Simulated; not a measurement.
**CdTe: single points about a listed cell**

Aim: see how energy, forces, stress and gap of CdTe answer to moves of single atoms, random distortions, further strains and shifts, distortions that keep the symmetry, other functionals. Nothing is relaxed unless a step says so.

The COD entry's cell or inner coordinates are ideal or old and differ from later refinements, so a difference from it is no clean test against experiment.

Method: DFT PBE, scalar-relativistic, plane waves, PAW.

2 further runs of the same task are left out: 2 set aside as unsound or not needed.

## Step 1: The system as given

Symmetry: F-43m, No. 216, cubic system. The conventional cell has a = 6.410 Å, b = 6.410 Å, c = 6.410 Å, α = 90.00°, β = 90.00°, γ = 90.00°. Cd (site symmetry -43m) has 4 Te at 2.78 Å as nearest neighbours. Around Te (site symmetry -43m) lie 4 Cd at 2.78 Å.

Coordinates:

```cif
data_structure
_symmetry_space_group_name_H-M 'F-43m'
_symmetry_Int_Tables_number 216
_cell_length_a 6.4100
_cell_length_b 6.4100
_cell_length_c 6.4100
_cell_angle_alpha 90.000
_cell_angle_beta 90.000
_cell_angle_gamma 90.000
_cell_volume 263.37
loop_
_atom_site_label
_atom_site_type_symbol
_atom_site_symmetry_multiplicity
_atom_site_Wyckoff_symbol
_atom_site_fract_x
_atom_site_fract_y
_atom_site_fract_z
_atom_site_occupancy
Cd1 Cd 4 a 0.00000 0.00000 0.00000 1
Te1 Te 4 c 0.25000 0.25000 0.25000 1
```

The structure comes from the Crystallography Open Database.

## Step 2: One atom moved

Against the listed cell: atom 2 (Te) moved by 0.37 Å.

The input, input.yaml:

```yaml
crystal:
  lattice:
    - [0.0, 3.205, 3.205]
    - [3.205, 0.0, 3.205]
    - [3.205, 3.205, 0.0]
  atoms:
    - { symbol: Cd, position: [0.0, 0.0, 0.0] }
    - { symbol: Te, position: [0.7341310452, 0.7753042122, 0.8251357254] }
basis:
  ecutwfc: 420
kpoints:
  mp_grid: { grid: [8, 8, 8] }
hamiltonian:
  xc: pbe
scf:
  occupations: { method: gaussian, width: 0.02 }
output:
  forces: true
  stress: true
  eigenvalues: true
```

Run with:

```bash
dft run input.yaml --threads 1 --pin off --max-ram 1331MiB --backend cpu --events-out ev --progress --plain --runs-dir out
```

Log, shortened:

```text
Warning: RAYON_NUM_THREADS=1 ignored (pool sized by the plan → 1); use --threads N
[...]
Pseudopotentials: kind: paw
Pseudopotential: Cd, paw, valence charge 20, recommended cutoff 420 eV (normal), Cd.paw
Pseudopotential: Te, paw, valence charge 16, recommended cutoff 420 eV (normal), Te.paw
Functional definition: PBE
[...]
Crystal: 2 atoms, lattice volume = 65.844 Å³
Basis set: ecut = 420 eV, 1243 PW (Γ), exchange–correlation on 64×64×64 points (8 copies of the dense FFT grid, shifted against one another)
Bands: 22, of which v1, the nominal top of the filled ones, is band 18 counted from 1 (17 counted from 0)
Symmetry: 1 space group operations
Space group: P1 (ITA 1), of the structure as read, at distance tolerance 4.0e-5 Å
k-points: 260 of 512 (time reversal used)
[...]
SCF iter   1: F=—  HF=-15234.835445 eV  |F-HF|=—  |Δ(HF+E_count)|=         —  Δρ=1.40e-3  dr2=2.79e-3  ethr=1.77e-3  ⟨swp⟩=6.2  Hψ=27596  notcnv=0
[...]
SCF iter   6: F=-15234.834929 eV  HF=-15234.834929 eV  |F-HF|=4.28e-8  |Δ(HF+E_count)|=   6.98e-7  Δρ=5.79e-6  dr2=1.79e-8  ethr=2.78e-10  ⟨swp⟩=6.3  Hψ=25121  notcnv=0
[...]
SCF converged after 6 iterations
Free energy (F): -15234.834929 eV
[...]
E sigma→0 (E₀):  -15234.834929 eV
Fermi energy:    8.471392 eV
[...]
--- Forces (eV/Å), atoms counted from 1 ---
  atom   1  Cd     1.89839913     1.45981125     1.36943719
  atom   2  Te    -1.89840121    -1.45980641    -1.36942828
[...]
--- Stress (GPa, compression-positive) ---
        5.595032       3.366508       4.807996
        3.366508       7.102542       7.125375
        4.807996       7.125375       8.212754
  P = ⅓ Tr σ = 6.9701 GPa (69.701 kbar)
--- Band table (eV; the first three rows and the last of 260) ---
  k-point 0: bands = ["-94.4379", "-55.5417", "-55.4857", "-55.4813", "-28.2180", "-28.1923", "-28.1554", "-28.1083", "-28.1061", "-3.6313", "-0.7700", "-0.6370", "-0.4793", "-0.3341", "-0.2990", "7.4917", "8.0346", "8.0498", "8.8929", "12.4392", "12.5648", "13.0809"]
[...]
```

Run time: 58 s. Hardware: 1 thread of an Arm CPU, shared host; peak memory 0.6 GiB.

## Step 3: A further run, with the input changed

Edit input.yaml of step 2 so:

```diff
@@ -13,8 +13,9 @@
 hamiltonian:
-  xc: pbe
+  xc: scan0x
 scf:
   occupations: { method: gaussian, width: 0.02 }
+  max_iter: 60
 output:
   forces: true
+  eigenvalues: true
   stress: true
-  eigenvalues: true
```

Run with:

```bash
dft run input.yaml --threads 1 --pin off --max-ram 1331MiB --backend cpu --events-out ev --progress --plain --runs-dir out
```

Log:

```text
Error: YAML parse error: error: line 14 column 7: hamiltonian.xc: unknown variant `scan0x`, expected one of `lda`, `lda-pw`, `pw92`, `pbe`, `pbesol`, `rpbe`, `revpbe`, `blyp`, `pbe0`, `revpbe0`, `b3lyp`, `b3lyp5`, `hse06`, `wpbeh`, `hiss`, `lc_wpbe`, `cam_b3lyp`, `hf`, `r2scan`, `r2scanh`, `r2scan0`, `r2scan50`
  --> <input>:14:7
   |
12 |   mp_grid: { grid: [8, 8, 8] }
13 | hamiltonian:
14 |   xc: scan0x
   |       ^ hamiltonian.xc: unknown variant `scan0x`, expected one of `lda`, `lda-pw`, `pw92`, `pbe`, `pbesol`, `rpbe`, `revpbe`, `blyp`, `pbe0`, `revpbe0`, `b3lyp`, `b3lyp5`, `hse06`, `wpbeh`, `hiss`, `lc_wpbe`, `cam_b3lyp`, `hf`, `r2scan`, `r2scanh`, `r2scan0`, `r2scan50`
15 | scf:
16 |   occupations: { method: gaussian, width: 0.02 }
   |
```

Run time: 0.02 s. Hardware: 1 thread, shared host; peak memory 0.05 GiB.

## Step 4: Why it ended so

Nothing was computed: the input was turned down at the start. It says: «line 14 column 7: hamiltonian.xc: unknown variant `scan0x`, expected one of `lda`, `lda-pw`, `pw92`, `pbe`, `pbesol`, `rpbe`, `revpbe`, `blyp`, ...»

The suspect setting: hamiltonian.xc is scan0x. The method's name matches nothing in the program's list.

The cure: set hamiltonian.xc to pbe. Any name on the list would pass the check; a listed functional of a like name need not be the same functional.

## Step 5: Another functional, on a distorted cell: r2SCAN

The change: strain xx, yy, zz, yz, xz, xy = +2.1, +2.1, +2.1, +0.0, +0.0, +0.0 %.

The input, input.yaml:

```yaml
crystal:
  lattice:
    - [0.0, 3.2719845, 3.2719845]
    - [3.2719845, 0.0, 3.2719845]
    - [3.2719845, 3.2719845, 0.0]
  atoms:
    - { symbol: Cd, position: [0.0, 0.0, 0.0] }
    - { symbol: Te, position: [0.75, 0.75, 0.75] }
basis:
  ecutwfc: 500
kpoints:
  mp_grid: { grid: [8, 8, 8] }
hamiltonian:
  xc: r2scan
scf:
  occupations: { method: gaussian, width: 0.02 }
output:
  forces: true
  stress: true
  eigenvalues: true
  write_density: true
  write_potential: true
  elf: true
  volumetric_format: npy
```

Run with:

```bash
dft run input.yaml --threads 1 --pin off --max-ram 1331MiB --backend cpu --events-out ev --progress --plain --runs-dir out
```

Log:

```text
Warning: RAYON_NUM_THREADS=1 ignored (pool sized by the plan → 1); use --threads N
Engine: dft, aarch64-unknown-linux-gnu
Pseudopotentials: kind: paw
Pseudopotential: Cd, paw, valence charge 20, recommended cutoff 500 eV (meta_gga), Cd.paw
Pseudopotential: Te, paw, valence charge 16, recommended cutoff 500 eV (meta_gga), Te.paw
Functional definition: r2SCAN
  parameter k0 = 0.174
  parameter k1 = 0.065
  parameter a1 = 4.9479
  exchange = r2scan_x(k0 = k0, k1 = k1, a1 = a1)
  correlation = r2scan_c
Crystal: 2 atoms, lattice volume = 70.059 Å³
Basis set: ecut = 500 eV, 1807 PW (Γ), exchange–correlation on 144×144×144 points (64 copies of the dense FFT grid, shifted against one another)
Bands: 22, of which v1, the nominal top of the filled ones, is band 18 counted from 1 (17 counted from 0)
Symmetry: 24 space group operations
Space group: F-43m (ITA 216), of the structure as read, at distance tolerance 4.1e-5 Å
k-points: 29 of 512 (time reversal used)
Non-local potential: Cd, projectors of the file, l = 0: 3, l = 1: 2, l = 2: 2, l = 3: 1
Non-local potential: Te, projectors of the file, l = 0: 2, l = 1: 2, l = 2: 2, l = 3: 2
PAW form: soft (Blöchl's): semilocal exchange-correlation on the pseudo side does not see the compensation charge
PAW frozen core: Cd, regenerated for the run's functional (the file was generated under x = pbe(κ = 0.804, μ = 0.2195149727645171), c = pbe(β = 0.06672455060314922))
PAW frozen core: Te, regenerated for the run's functional (the file was generated under x = pbe(κ = 0.804, μ = 0.2195149727645171), c = pbe(β = 0.06672455060314922))
PAW one-centre angular grid: Cd, 590 points (default); XC on 160 Gauss nodes
PAW one-centre angular grid: Te, 590 points (default); XC on 160 Gauss nodes
Initial density: superposition of atomic densities (neutral atoms: chi_scale 0, normalization atom), corrected by the library's trained network
Initial wavefunctions: pseudopotential atomic-orbital guess
Functional: x = r2scan, c = r2scan; τ floored in thin density (d = 2e-4 eV/Å³)
SCF iter   1: F=—  HF=-15264.133446 eV  |F-HF|=—  |Δ(HF+E_count)|=         —  Δρ=4.39e-3  dr2=8.48e-3  dr2_τ=1.07e-2  ethr=1.77e-3  ⟨swp⟩=6.2  Hψ=3058  notcnv=0
preconditioner: auto → none  [insulator: Δε(μ)=1.138 eV  Ē_g=11.951 eV  σ=0.020 eV  W_gap=1.00  n_scr=14 (ndim 8)  ℏωp=18.8 eV  f_vac=0.198  D(μ)=0.00/eV (n_scr^D=0)  ε∞_Penn≈3.5]
SCF iter   2: F=—  HF=-15264.139171 eV  |F-HF|=—  |Δ(HF+E_count)|=   5.72e-3  Δρ=2.23e-3  dr2=1.50e-3  dr2_τ=3.31e-4  ethr=2.35e-5  ⟨swp⟩=3.8  Hψ=1579  notcnv=0
SCF iter   3: F=—  HF=-15264.139758 eV  |F-HF|=—  |Δ(HF+E_count)|=   5.87e-4  Δρ=1.03e-3  dr2=3.58e-4  dr2_τ=4.53e-5  ethr=4.16e-6  ⟨swp⟩=2.0  Hψ=960  notcnv=0
SCF iter   4: F=—  HF=-15264.139946 eV  |F-HF|=—  |Δ(HF+E_count)|=   1.88e-4  Δρ=1.03e-4  dr2=6.19e-6  dr2_τ=3.74e-7  ethr=9.95e-7  ⟨swp⟩=2.0  Hψ=1200  notcnv=0
SCF iter   5: F=—  HF=-15264.139900 eV  |F-HF|=—  |Δ(HF+E_count)|=   4.58e-5  Δρ=2.69e-5  dr2=2.24e-7  dr2_τ=1.87e-8  ethr=1.72e-8  ⟨swp⟩=2.1  Hψ=1128  notcnv=0
SCF iter   6: F=-15264.139901 eV  HF=-15264.139901 eV  |F-HF|=5.68e-9  |Δ(HF+E_count)|=   2.06e-7  Δρ=5.59e-6  dr2=7.69e-9  dr2_τ=1.04e-9  ethr=2.78e-10  ⟨swp⟩=11.0  Hψ=4533  notcnv=0
SCF 1 converged in 6 iterations: F = -15264.139901 eV  dr2 = 7.69e-9
SCF converged after 6 iterations
Free energy (F): -15264.139901 eV
Harris-Foulkes:  -15264.139901 eV  (|F-HF|=5.68e-9)
Internal energy: -15264.139901 eV  (E = F + TS)
E sigma→0 (E₀):  -15264.139901 eV
Fermi energy:    7.396146 eV
--- Per-component energies (eV) ---
  E_band       = -839.166212
  E_kinetic    = 685.371939
  E_local      = -5484.720861  (includes V_loc(G=0)·N_el)
  E_nonlocal   = -275.685766
  E_hartree    = 2761.235444
  E_xc         = -283.290050
  E_vxc        = -357.377768  (∫ρ·V_xc dr)
  E_paw        = -8792.987428  (= ΣΔE_a)
  E_vpaw       = -953.450028  (= ΣTr[D̂ρ^β])
  E_aug_tail   = -0.000033  (compensation charges beyond the density's cutoff)
  E_vtau       = 24.225683  (kinetic-family band-sum trace: ∫τ·v_τ [+ j·A + Jᵃ·Aᵃ] dr)
  E_ewald      = -3873.783231
  E_core_change = -0.279915  (= ΣΔE_core)
  E_smearing   = -0.000000  (= −TS)
  E_closure    = 0.000000  (closes the sum)
  Σ components = -15264.139901   (vs F -15264.139901, Δ=0.00e0)
--- Forces (eV/Å), atoms counted from 1 ---
  atom   1  Cd    -0.00000000     0.00000000     0.00000000
  atom   2  Te     0.00000000    -0.00000000    -0.00000000
  max |Σ_I F_I| component: 1.09e-16 eV/Å
--- Stress (GPa, compression-positive) ---
        0.256337       0.000000      -0.000000
       -0.000000       0.256337       0.000000
        0.000000       0.000000       0.256337
  P = ⅓ Tr σ = 0.2563 GPa (2.563 kbar)
--- Band table (eV; the first three rows and the last of 29) ---
  k-point 0: bands = ["-98.0708", "-58.2229", "-58.2229", "-58.2229", "-29.9013", "-29.9013", "-29.9013", "-29.8910", "-29.8910", "-4.5479", "-1.6935", "-1.6935", "-1.6935", "-1.4361", "-1.4361", "6.8032", "6.8032", "6.8032", "7.9887", "11.8766", "11.8766", "11.8766"]
  k-point 1: bands = ["-98.0708", "-58.2229", "-58.2229", "-58.2229", "-29.9013", "-29.9012", "-29.9012", "-29.8910", "-29.8910", "-4.4917", "-1.6827", "-1.6827", "-1.6449", "-1.4368", "-1.4368", "5.6786", "6.6735", "6.6735", "8.7955", "11.8138", "12.0848", "12.0848"]
  k-point 2: bands = ["-98.0708", "-58.2229", "-58.2229", "-58.2229", "-29.9013", "-29.9011", "-29.9011", "-29.8909", "-29.8909", "-4.3561", "-1.6587", "-1.6587", "-1.4862", "-1.4362", "-1.4362", "4.1774", "6.3951", "6.3951", "9.1782", "12.4124", "12.4124", "12.5302"]
  k-point 28: bands = ["-98.0707", "-58.2229", "-58.2229", "-58.2229", "-29.9013", "-29.9012", "-29.9007", "-29.8910", "-29.8907", "-4.0568", "-1.5726", "-1.5666", "-1.4634", "-1.4350", "-0.8635", "2.7432", "4.5403", "4.6902", "11.3736", "11.7583", "12.8696", "13.5311"]
```

Run time: 25 s. Hardware: 1 thread of an Arm CPU, shared host; peak memory 0.55 GiB.

Axes a, b and c in the maps are those of this run's conventional cell (a, b, c = 6.544, 6.544, 6.544 Å).

Density in a lattice plane of the grid's cell (edges 6.54 and 6.54 Å, at 0.000 of the third edge), which holds Cd.

Values in e/Å³, 12 rows by 12 columns:
```
 7.84  2.35  0.24  0.08  0.04  0.02  0.01  0.02  0.04  0.07  0.24  2.35
 0.40  0.24  0.13  0.10  0.06  0.04  0.03  0.04  0.06  0.10  0.13  0.24
 0.07  0.07  0.10  0.11  0.10  0.08  0.07  0.07  0.10  0.11  0.10  0.07
 0.03  0.04  0.06  0.10  0.13  0.24  0.41  0.24  0.13  0.10  0.06  0.04
 0.01  0.02  0.04  0.07  0.24  2.35  7.84  2.35  0.24  0.07  0.04  0.02
 0.01  0.01  0.03  0.07  0.40  7.84 26.48  7.84  0.41  0.07  0.03  0.01
 0.01  0.02  0.04  0.07  0.24  2.35  7.84  2.35  0.24  0.08  0.04  0.02
 0.03  0.04  0.06  0.10  0.13  0.24  0.40  0.24  0.13  0.10  0.06  0.04
 0.07  0.07  0.10  0.11  0.10  0.07  0.07  0.07  0.10  0.11  0.10  0.08
 0.41  0.24  0.13  0.10  0.06  0.04  0.03  0.04  0.06  0.10  0.13  0.24
 7.84  2.35  0.24  0.07  0.04  0.02  0.01  0.02  0.04  0.07  0.24  2.35
26.48  7.84  0.41  0.07  0.03  0.01  0.01  0.01  0.03  0.07  0.40  7.84
```
Columns run along the first of these edges and rows up along the second, over one cell in 12 and 12 even steps from the bottom left corner. Atoms in the plane (fractional): Cd at (0.00, 0.00), Cd at (0.50, 0.50).

ELF in the same plane.

Ten even steps from '0' (0.01) to '9' (0.92):
```
865311110000000001111356
543212221100000112221234
221123443210001234432112
111245554310001345554211
112345654321112345654321
001345554211111245554310
001234432112221123443210
000112221234543212221100
000001111356865311110000
000000112368986321100000
000001111356865311110000
000112221234543212221100
001234432112221123443210
001345554211111245554310
112345654321112345654321
111245554310001345554211
221123443210001234432112
543212221100000112221234
865311110000000001111356
986321100000000000112368
```
Columns run along the first of these edges and rows up along the second, over one cell in 24 and 20 even steps from the bottom left corner. Atoms in the plane (fractional): Cd at (0.00, 0.00), Cd at (0.50, 0.50).

Both are smooth fields of the valence electrons: close to the nuclei they are not physical.

Outside the cores ELF peaks at 0.70 on the Te–Cd line, 1.3 Å from Te; 0.70 beside Te, off the lines to its neighbours, 1.3 Å from Te.

## Step 6: A distortion of lower symmetry

What differs from the listed cell: strain xx, yy, zz, yz, xz, xy = -1.6, -1.6, -1.6, +4.0, +4.0, +4.0 %; atoms moved by 0.15 Å root mean square, at most 0.15 Å.

The input, input.yaml:

```yaml
crystal:
  lattice:
    - [0.2564, 3.28105465, 3.28105465]
    - [3.28105465, 0.2564, 3.28105465]
    - [3.28105465, 3.28105465, 0.2564]
  atoms:
    - { symbol: Cd, position: [0.0135105367, 0.0135105367, 0.0135105367] }
    - { symbol: Te, position: [0.7364894633, 0.7364894633, 0.7364894633] }
basis:
  ecutwfc: 420
kpoints:
  mp_grid: { grid: [8, 8, 8] }
hamiltonian:
  xc: pbe
scf:
  occupations: { method: gaussian, width: 0.02 }
output:
  forces: true
  stress: true
  eigenvalues: true
  populations: true
```

Run with:

```bash
dft run input.yaml --threads 1 --pin off --max-ram 1331MiB --backend cpu --events-out ev --progress --plain --runs-dir out
```

Log, shortened:

```text
Warning: RAYON_NUM_THREADS=1 ignored (pool sized by the plan → 1); use --threads N
[...]
Pseudopotentials: kind: paw
Pseudopotential: Cd, paw, valence charge 20, recommended cutoff 420 eV (normal), Cd.paw
Pseudopotential: Te, paw, valence charge 16, recommended cutoff 420 eV (normal), Te.paw
Functional definition: PBE
[...]
Crystal: 2 atoms, lattice volume = 62.379 Å³
Basis set: ecut = 420 eV, 1225 PW (Γ), exchange–correlation on 64×64×64 points (8 copies of the dense FFT grid, shifted against one another)
Bands: 22, of which v1, the nominal top of the filled ones, is band 18 counted from 1 (17 counted from 0)
Symmetry: 6 space group operations
Space group: R3m (ITA 160), of the structure as read, at distance tolerance 4.0e-5 Å
k-points: 65 of 512 (time reversal used)
[...]
SCF iter   1: F=—  HF=-15234.510093 eV  |F-HF|=—  |Δ(HF+E_count)|=         —  Δρ=1.47e-3  dr2=2.82e-3  ethr=1.77e-3  ⟨swp⟩=6.2  Hψ=6924  notcnv=0
[...]
SCF iter   6: F=-15234.509350 eV  HF=-15234.509350 eV  |F-HF|=2.89e-8  |Δ(HF+E_count)|=   6.07e-7  Δρ=4.78e-6  dr2=9.44e-9  ethr=2.78e-10  ⟨swp⟩=6.3  Hψ=6213  notcnv=0
[...]
SCF converged after 6 iterations
Free energy (F): -15234.509350 eV
[...]
E sigma→0 (E₀):  -15234.509350 eV
Fermi energy:    9.507748 eV
[...]
--- Forces (eV/Å), atoms counted from 1 ---
  atom   1  Cd    -0.90265151    -0.90265151    -0.90265151
  atom   2  Te     0.90265189     0.90265189     0.90265189
[...]
--- Stress (GPa, compression-positive) ---
       13.476313      -6.255409      -6.255409
       -6.255409      13.476313      -6.255409
       -6.255409      -6.255409      13.476313
  P = ⅓ Tr σ = 13.4763 GPa (134.763 kbar)
--- Band table (eV; the first three rows and the last of 65) ---
[... band rows left out ...]
[...]
--- Löwdin populations: 2 sites ---
  site symbol       q [e]
     0     Cd     18.8136
     1     Te     16.9549
  spilling = 0.006431 (of n_electrons = 36.000000)
```

Run time: 19 s. Hardware: 1 thread of an Arm CPU, shared host; peak memory 0.38 GiB.

By site:

```tsv
atom	Löwdin electrons
Cd1	18.81
Te2	16.95
```

The Löwdin counts miss 0.23 of the 36 electrons, which the atomic orbitals do not span, so they are no charges.

## Step 7: Changing settings: mp_grid.grid [10, 10, 10], n_extra_bands 4

Edit input.yaml of step 6 so:

```diff
@@ -11,3 +11,3 @@
 kpoints:
-  mp_grid: { grid: [8, 8, 8] }
+  mp_grid: { grid: [10, 10, 10] }
 hamiltonian:
@@ -16,6 +16,6 @@
   occupations: { method: gaussian, width: 0.02 }
+  n_extra_bands: 4
 output:
   forces: true
+  eigenvalues: true
   stress: true
-  eigenvalues: true
-  populations: true
```

Run with:

```bash
dft run input.yaml --threads 1 --pin off --max-ram 1331MiB --backend cpu --events-out ev --progress --plain --runs-dir out
```

Log, shortened:

```text
Warning: RAYON_NUM_THREADS=1 ignored (pool sized by the plan → 1); use --threads N
scf.n_extra_bands = 4 over 18 filled bands (N_el = 36.0): the run solves 22 bands
[...]
Pseudopotentials: kind: paw
Pseudopotential: Cd, paw, valence charge 20, recommended cutoff 420 eV (normal), Cd.paw
Pseudopotential: Te, paw, valence charge 16, recommended cutoff 420 eV (normal), Te.paw
Functional definition: PBE
[...]
Crystal: 2 atoms, lattice volume = 62.379 Å³
Basis set: ecut = 420 eV, 1225 PW (Γ), exchange–correlation on 64×64×64 points (8 copies of the dense FFT grid, shifted against one another)
Bands: 22, of which v1, the nominal top of the filled ones, is band 18 counted from 1 (17 counted from 0)
Symmetry: 6 space group operations
Space group: R3m (ITA 160), of the structure as read, at distance tolerance 4.0e-5 Å
k-points: 116 of 1000 (time reversal used)
[...]
SCF iter   1: F=—  HF=-15234.510892 eV  |F-HF|=—  |Δ(HF+E_count)|=         —  Δρ=1.48e-3  dr2=2.89e-3  ethr=1.77e-3  ⟨swp⟩=6.3  Hψ=12424  notcnv=0
[...]
SCF iter   6: F=-15234.510139 eV  HF=-15234.510139 eV  |F-HF|=2.84e-8  |Δ(HF+E_count)|=   6.08e-7  Δρ=4.79e-6  dr2=9.51e-9  ethr=2.78e-10  ⟨swp⟩=6.2  Hψ=10962  notcnv=0
[...]
SCF converged after 6 iterations
Free energy (F): -15234.510139 eV
[...]
E sigma→0 (E₀):  -15234.510139 eV
Fermi energy:    9.507351 eV
[...]
--- Forces (eV/Å), atoms counted from 1 ---
  atom   1  Cd    -0.90249331    -0.90249331    -0.90249331
  atom   2  Te     0.90249354     0.90249354     0.90249354
[...]
--- Stress (GPa, compression-positive) ---
       13.472954      -6.254810      -6.254810
       -6.254810      13.472954      -6.254810
       -6.254810      -6.254810      13.472954
  P = ⅓ Tr σ = 13.4730 GPa (134.730 kbar)
--- Band table (eV; the first three rows and the last of 116) ---
[... band rows left out ...]
[...]
```

It took 24 s on 1 thread of an Arm CPU, shared host; peak memory 0.44 GiB.

```tsv
run	ending	energy change	pressure (GPa)	gap (eV)	force (eV/Å)	cycles	time
step 6	converged	0	13.5	1.32	1.56	6	19 s
variant	converged	-0.4 meV/atom	13.5	1.32	1.56	6	24 s
```

Changing the k-point mesh leaves the energy as it was (-0.4 meV/atom).

(Continued in part 2 of 2.)
